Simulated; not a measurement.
# Ge: rigid cleavage, part 2 of 2

This session takes Ge and sets out to open the crystal across a (0 1 1) plane.

DFT PBEsol, scalar-relativistic, plane waves, PAW. Earlier steps stand in the parts before.

## (4) At d = 1.00 Å

input.yaml reads:

```yaml
crystal:
  lattice:
    - [-3.4696630977, 3.4696630977, -3.4696630977]
    - [-3.4696630977, -3.4696630977, 3.4696630977]
    - [0.0, 7.6464329766, 7.6464329766]
  atoms:
    - { symbol: Ge, position: [0.25, 0.4541614909, 0.8611954899] }
    - { symbol: Ge, position: [0.75, 0.9541614909, 0.407433179] }
    - { symbol: Ge, position: [0.8979192546, 0.3979192546, 0.0879112336] }
    - { symbol: Ge, position: [0.3979192546, 0.8979192546, 0.5416735446] }
    - { symbol: Ge, position: [0.2041614909, 0.5, 0.6343143344] }
    - { symbol: Ge, position: [0.7041614909, 0.0, 0.1805520235] }
    - { symbol: Ge, position: [0.6479192546, 0.6479192546, 0.0463116579] }
    - { symbol: Ge, position: [0.1479192546, 0.1479192546, 0.5000739688] }
    - { symbol: Ge, position: [0.25, 0.0458385091, 0.8611954899] }
    - { symbol: Ge, position: [0.75, 0.5458385091, 0.407433179] }
    - { symbol: Ge, position: [0.6020807454, 0.1020807454, 0.7269551243] }
    - { symbol: Ge, position: [0.1020807454, 0.6020807454, 0.2731928134] }
    - { symbol: Ge, position: [0.7958385091, 0.5, 0.6343143344] }
    - { symbol: Ge, position: [0.2958385091, 0.0, 0.1805520235] }
    - { symbol: Ge, position: [0.8520807454, 0.8520807454, 0.7685547] }
    - { symbol: Ge, position: [0.3520807454, 0.3520807454, 0.3147923891] }
basis:
  ecutwfc: 420
kpoints:
  mp_grid: { grid: [7, 7, 4] }
hamiltonian:
  xc: pbesol
scf:
  occupations: { method: gaussian, width: 0.15 }
output:
  forces: true
  stress: true
  eigenvalues: true
```

Command:

```
$ dft run input.yaml --threads 2 --pin off --max-ram 5120MiB --backend cpu --events-out ev --progress --plain --runs-dir out
```

The program printed, shortened:

```text
Warning: RAYON_NUM_THREADS=2 ignored (pool sized by the plan → 2); use --threads N
[...]
Pseudopotentials: kind: paw
Pseudopotential: Ge, paw, valence charge 14, recommended cutoff 420 eV (normal), Ge.paw
Functional definition: PBEsol
[...]
Crystal: 16 atoms, lattice volume = 368.208 Å³
Basis set: ecut = 420 eV, 7167 PW (Γ), exchange–correlation on 90×90×150 points (8 copies of the dense FFT grid, shifted against one another)
Bands: 135, of which v1, the nominal top of the filled ones, is band 112 counted from 1 (111 counted from 0)
Symmetry: 1 space group operations
Space group: P1 (ITA 1), of the structure as read, at distance tolerance 7.2e-5 Å
k-points: 99 of 196 (time reversal used)
[...]
SCF iter   1: F=—  HF=-68051.231926 eV  |F-HF|=—  |Δ(HF+E_count)|=         —  Δρ=2.80e-3  dr2=1.06e-1  ethr=1.77e-3  ⟨swp⟩=5.5  Hψ=46398  notcnv=0  defer=41
[...]
SCF iter   7: F=-68051.207303 eV  HF=-68051.207303 eV  |F-HF|=2.56e-8  |Δ(HF+E_count)|=   6.49e-8  Δρ=2.56e-6  dr2=3.66e-8  ethr=4.46e-11  ⟨swp⟩=8.6  Hψ=54118  notcnv=0
[...]
SCF converged after 7 iterations
Free energy (F): -68051.207303 eV
[...]
E sigma→0 (E₀):  -68051.171851 eV
Entropy (-TS):   -0.070904 eV (-4.431 meV/atom)
Fermi energy:    7.950339 eV
[...]
--- Forces (eV/Å), atoms counted from 1 ---
  atom   1  Ge    -0.48376049     0.86889004     1.33226487
  atom   2  Ge    -0.03721248    -0.04654937     0.09660036
  atom   3  Ge    -0.27032891    -0.39840140    -0.77129008
  atom   4  Ge     0.04683844    -0.04922316    -0.00772636
  atom   5  Ge    -0.12946192    -0.01847444    -0.17143274
  atom   6  Ge    -0.17055024    -0.21659647    -0.34677783
  atom   7  Ge     0.38092847    -0.87118510    -0.71375216
  atom   8  Ge     0.15174131     0.15498158     0.07947786
[...]
--- Stress (GPa, compression-positive) ---
       -0.876905      -0.241904      -0.378423
       -0.241904      -2.341980      -1.526396
       -0.378423      -1.526395      -2.108085
  P = ⅓ Tr σ = -1.7757 GPa (-17.757 kbar)
--- Band table (eV; the first three rows and the last of 99) ---
[...]
```

It took 6.6 min on 2 threads of Intel Xeon at 2.50GHz (Skylake/Cascade Lake), shared host; peak memory 3.1 GiB.

## (5) Point d = 3.00 Å

input.yaml reads:

```yaml
crystal:
  lattice:
    - [-3.4696630977, 3.4696630977, -3.4696630977]
    - [-3.4696630977, -3.4696630977, 3.4696630977]
    - [0.0, 9.060646539, 9.060646539]
  atoms:
    - { symbol: Ge, position: [0.25, 0.4541614909, 0.7267774507] }
    - { symbol: Ge, position: [0.75, 0.9541614909, 0.343839756] }
    - { symbol: Ge, position: [0.8979192546, 0.3979192546, 0.0741897781] }
    - { symbol: Ge, position: [0.3979192546, 0.8979192546, 0.4571274727] }
    - { symbol: Ge, position: [0.2041614909, 0.5, 0.5353086034] }
    - { symbol: Ge, position: [0.7041614909, 0.0, 0.1523709087] }
    - { symbol: Ge, position: [0.6479192546, 0.6479192546, 0.039083192] }
    - { symbol: Ge, position: [0.1479192546, 0.1479192546, 0.4220208867] }
    - { symbol: Ge, position: [0.25, 0.0458385091, 0.7267774507] }
    - { symbol: Ge, position: [0.75, 0.5458385091, 0.343839756] }
    - { symbol: Ge, position: [0.6020807454, 0.1020807454, 0.613489734] }
    - { symbol: Ge, position: [0.1020807454, 0.6020807454, 0.2305520393] }
    - { symbol: Ge, position: [0.7958385091, 0.5, 0.5353086034] }
    - { symbol: Ge, position: [0.2958385091, 0.0, 0.1523709087] }
    - { symbol: Ge, position: [0.8520807454, 0.8520807454, 0.6485963201] }
    - { symbol: Ge, position: [0.3520807454, 0.3520807454, 0.2656586254] }
basis:
  ecutwfc: 420
kpoints:
  mp_grid: { grid: [7, 7, 4] }
hamiltonian:
  xc: pbesol
scf:
  occupations: { method: gaussian, width: 0.15 }
output:
  forces: true
  stress: true
  eigenvalues: true
```

Command:

```
$ dft run input.yaml --threads 2 --pin off --max-ram 5120MiB --backend cpu --events-out ev --progress --plain --runs-dir out
```

The program printed, shortened:

```text
Warning: RAYON_NUM_THREADS=2 ignored (pool sized by the plan → 2); use --threads N
[...]
Pseudopotentials: kind: paw
Pseudopotential: Ge, paw, valence charge 14, recommended cutoff 420 eV (normal), Ge.paw
Functional definition: PBEsol
[...]
Crystal: 16 atoms, lattice volume = 436.309 Å³
Basis set: ecut = 420 eV, 8501 PW (Γ), exchange–correlation on 90×90×180 points (8 copies of the dense FFT grid, shifted against one another)
Bands: 135, of which v1, the nominal top of the filled ones, is band 112 counted from 1 (111 counted from 0)
Symmetry: 1 space group operations
Space group: P1 (ITA 1), of the structure as read, at distance tolerance 7.6e-5 Å
k-points: 99 of 196 (time reversal used)
[...]
SCF iter   1: F=—  HF=-68048.930538 eV  |F-HF|=—  |Δ(HF+E_count)|=         —  Δρ=3.47e-3  dr2=1.31e-1  ethr=1.77e-3  ⟨swp⟩=5.2  Hψ=46189  notcnv=0  defer=50
[...]
SCF iter   8: F=-68048.903189 eV  HF=-68048.903189 eV  |F-HF|=1.26e-8  |Δ(HF+E_count)|=   2.75e-8  Δρ=2.29e-6  dr2=3.94e-8  ethr=4.46e-11  ⟨swp⟩=9.5  Hψ=57067  notcnv=0
[...]
SCF converged after 8 iterations
Free energy (F): -68048.903189 eV
[...]
E sigma→0 (E₀):  -68048.853337 eV
Entropy (-TS):   -0.099706 eV (-6.232 meV/atom)
Fermi energy:    5.903927 eV
[...]
--- Forces (eV/Å), atoms counted from 1 ---
  atom   1  Ge    -0.77757036    -0.31803529     0.28658377
  atom   2  Ge    -0.11073287    -0.06655157     0.19994902
  atom   3  Ge    -0.04376636    -0.05089873     0.03582930
  atom   4  Ge     0.13886418    -0.13392329    -0.14047572
  atom   5  Ge    -0.04036176     0.33214936    -0.20447349
  atom   6  Ge    -0.30980663    -0.00802559    -0.49604247
  atom   7  Ge     0.38455541     0.12171490     0.07238863
  atom   8  Ge     0.18485803     0.13887435     0.22959258
[...]
--- Stress (GPa, compression-positive) ---
       -0.880481      -0.390078      -0.272937
       -0.390078      -0.926732       0.403860
       -0.272937       0.403860      -0.307286
  P = ⅓ Tr σ = -0.7048 GPa (-7.048 kbar)
--- Band table (eV; the first three rows and the last of 99) ---
[...]
```

Wall time 7.4 min (2 threads of Intel Xeon at 2.50GHz (Skylake/Cascade Lake), shared host); peak memory 3.6 GiB.

## (6) Point d = 0.50 Å

input.yaml reads:

```yaml
crystal:
  lattice:
    - [-3.4696630977, 3.4696630977, -3.4696630977]
    - [-3.4696630977, -3.4696630977, 3.4696630977]
    - [0.0, 7.292879586, 7.292879586]
  atoms:
    - { symbol: Ge, position: [0.25, 0.4541614909, 0.9029456082] }
    - { symbol: Ge, position: [0.75, 0.9541614909, 0.4271852371] }
    - { symbol: Ge, position: [0.8979192546, 0.3979192546, 0.092173105] }
    - { symbol: Ge, position: [0.3979192546, 0.8979192546, 0.567933476] }
    - { symbol: Ge, position: [0.2041614909, 0.5, 0.6650654227] }
    - { symbol: Ge, position: [0.7041614909, 0.0, 0.1893050516] }
    - { symbol: Ge, position: [0.6479192546, 0.6479192546, 0.0485568127] }
    - { symbol: Ge, position: [0.1479192546, 0.1479192546, 0.5243171838] }
    - { symbol: Ge, position: [0.25, 0.0458385091, 0.9029456082] }
    - { symbol: Ge, position: [0.75, 0.5458385091, 0.4271852371] }
    - { symbol: Ge, position: [0.6020807454, 0.1020807454, 0.7621973693] }
    - { symbol: Ge, position: [0.1020807454, 0.6020807454, 0.2864369982] }
    - { symbol: Ge, position: [0.7958385091, 0.5, 0.6650654227] }
    - { symbol: Ge, position: [0.2958385091, 0.0, 0.1893050516] }
    - { symbol: Ge, position: [0.8520807454, 0.8520807454, 0.8058136616] }
    - { symbol: Ge, position: [0.3520807454, 0.3520807454, 0.3300532905] }
basis:
  ecutwfc: 420
kpoints:
  mp_grid: { grid: [7, 7, 4] }
hamiltonian:
  xc: pbesol
scf:
  occupations: { method: gaussian, width: 0.15 }
output:
  forces: true
  stress: true
  eigenvalues: true
  write_density: true
  write_potential: true
  elf: true
  volumetric_format: npy
```

Command:

```
$ dft run input.yaml --threads 2 --pin off --max-ram 5120MiB --backend cpu --events-out ev --progress --plain --runs-dir out
```

The program printed:

```text
Warning: RAYON_NUM_THREADS=2 ignored (pool sized by the plan → 2); use --threads N
Engine: dft, x86_64-unknown-linux-gnu
Pseudopotentials: kind: paw
Pseudopotential: Ge, paw, valence charge 14, recommended cutoff 420 eV (normal), Ge.paw
Functional definition: PBEsol
  exchange = pbesol_x
  correlation = pbesol_c
Crystal: 16 atoms, lattice volume = 351.183 Å³
Basis set: ecut = 420 eV, 6845 PW (Γ), exchange–correlation on 90×90×144 points (8 copies of the dense FFT grid, shifted against one another)
Bands: 135, of which v1, the nominal top of the filled ones, is band 112 counted from 1 (111 counted from 0)
Symmetry: 1 space group operations
Space group: P1 (ITA 1), of the structure as read, at distance tolerance 7.1e-5 Å
k-points: 99 of 196 (time reversal used)
Non-local potential: Ge, projectors of the file, l = 0: 2, l = 1: 2, l = 2: 3, l = 3: 1
PAW form: soft (Blöchl's): semilocal exchange-correlation on the pseudo side does not see the compensation charge
PAW frozen core: Ge, regenerated for the run's functional, and the local potential with it (the file was generated under x = pbe(κ = 0.804, μ = 0.2195149727645171), c = pbe(β = 0.06672455060314922))
PAW one-centre angular grid: Ge, 590 points (default); XC on 64 Gauss nodes
Initial density: superposition of atomic densities (neutral atoms: chi_scale 0, normalization atom), corrected by the library's trained network
Initial wavefunctions: pseudopotential atomic-orbital guess
Functional: x = pbesol(κ = 0.804, μ = 0.12345679012345678), c = pbesol(β = 0.046)
SCF iter   1: F=—  HF=-68052.973273 eV  |F-HF|=—  |Δ(HF+E_count)|=         —  Δρ=2.32e-3  dr2=3.50e-2  ethr=1.77e-3  ⟨swp⟩=5.4  Hψ=46391  notcnv=0  defer=30
preconditioner: auto → Kerker (q_TF=auto, 2.531 Å⁻¹)  [metal: Δε(μ)=0.018 eV  Ē_g=22.176 eV  σ=0.150 eV  W_gap=0.07  n_scr=100 (ndim 8)  ℏωp=29.7 eV  f_vac=0.004  D(μ)=4.10/eV (n_scr^D=22)]
SCF iter   2: F=—  HF=-68052.960039 eV  |F-HF|=—  |Δ(HF+E_count)|=   1.32e-2  Δρ=1.64e-3  dr2=1.81e-2  ethr=1.56e-5  ⟨swp⟩=1.0  Hψ=15444  notcnv=0  defer=28
SCF iter   3: F=—  HF=-68052.959806 eV  |F-HF|=—  |Δ(HF+E_count)|=   2.34e-4  Δρ=1.04e-3  dr2=2.39e-3  ethr=8.09e-6  ⟨swp⟩=2.0  Hψ=23077  notcnv=0  defer=28
SCF iter   4: F=—  HF=-68052.957420 eV  |F-HF|=—  |Δ(HF+E_count)|=   2.39e-3  Δρ=4.88e-4  dr2=1.19e-3  ethr=1.06e-6  ⟨swp⟩=2.0  Hψ=20023  notcnv=0  defer=28
SCF iter   5: F=—  HF=-68052.957055 eV  |F-HF|=—  |Δ(HF+E_count)|=   3.65e-4  Δρ=1.28e-4  dr2=2.28e-4  ethr=5.31e-7  ⟨swp⟩=2.0  Hψ=23054  notcnv=0  defer=28
SCF iter   6: F=—  HF=-68052.957037 eV  |F-HF|=—  |Δ(HF+E_count)|=   1.82e-5  Δρ=9.68e-5  dr2=5.37e-5  ethr=1.02e-7  ⟨swp⟩=2.0  Hψ=23077  notcnv=0  defer=28
SCF iter   7: F=—  HF=-68052.957008 eV  |F-HF|=—  |Δ(HF+E_count)|=   2.91e-5  Δρ=3.90e-5  dr2=1.27e-5  ethr=2.40e-8  ⟨swp⟩=2.0  Hψ=23069  notcnv=0  defer=28
SCF iter   8: F=—  HF=-68052.957007 eV  |F-HF|=—  |Δ(HF+E_count)|=   9.53e-7  Δρ=9.33e-6  dr2=1.17e-6  ethr=5.66e-9  ⟨swp⟩=2.9  Hψ=23376  notcnv=0  defer=28
SCF iter   9: F=—  HF=-68052.957007 eV  |F-HF|=—  |Δ(HF+E_count)|=   7.59e-8  Δρ=7.96e-6  dr2=1.67e-7  ethr=5.21e-10  ⟨swp⟩=2.0  Hψ=23076  notcnv=0  defer=28
```

It took 9.5 min on 2 threads of Intel Xeon at 2.50GHz (Skylake/Cascade Lake), shared host.

Time ran out before the run ended; nothing from it is used below.

## (7) Results of the scan

| point | energy above the reference (meV/cell) | pressure (GPa) | largest force (eV/Å) |
| --- | --- | --- | --- |
| d = 1.00 Å | 2915.2 | -1.8 | 1.66 |
| d = 3.00 Å | 5219.3 | -0.7 | 0.89 |

## (8) Summary of results

The summary covers parts 1 to 2.

| quantity | value |
| --- | --- |
| points finished | 2 |
| costliest of them | 5219.3 meV/cell at d = 3.00 Å |

What this shows: No fit is made from so few points.
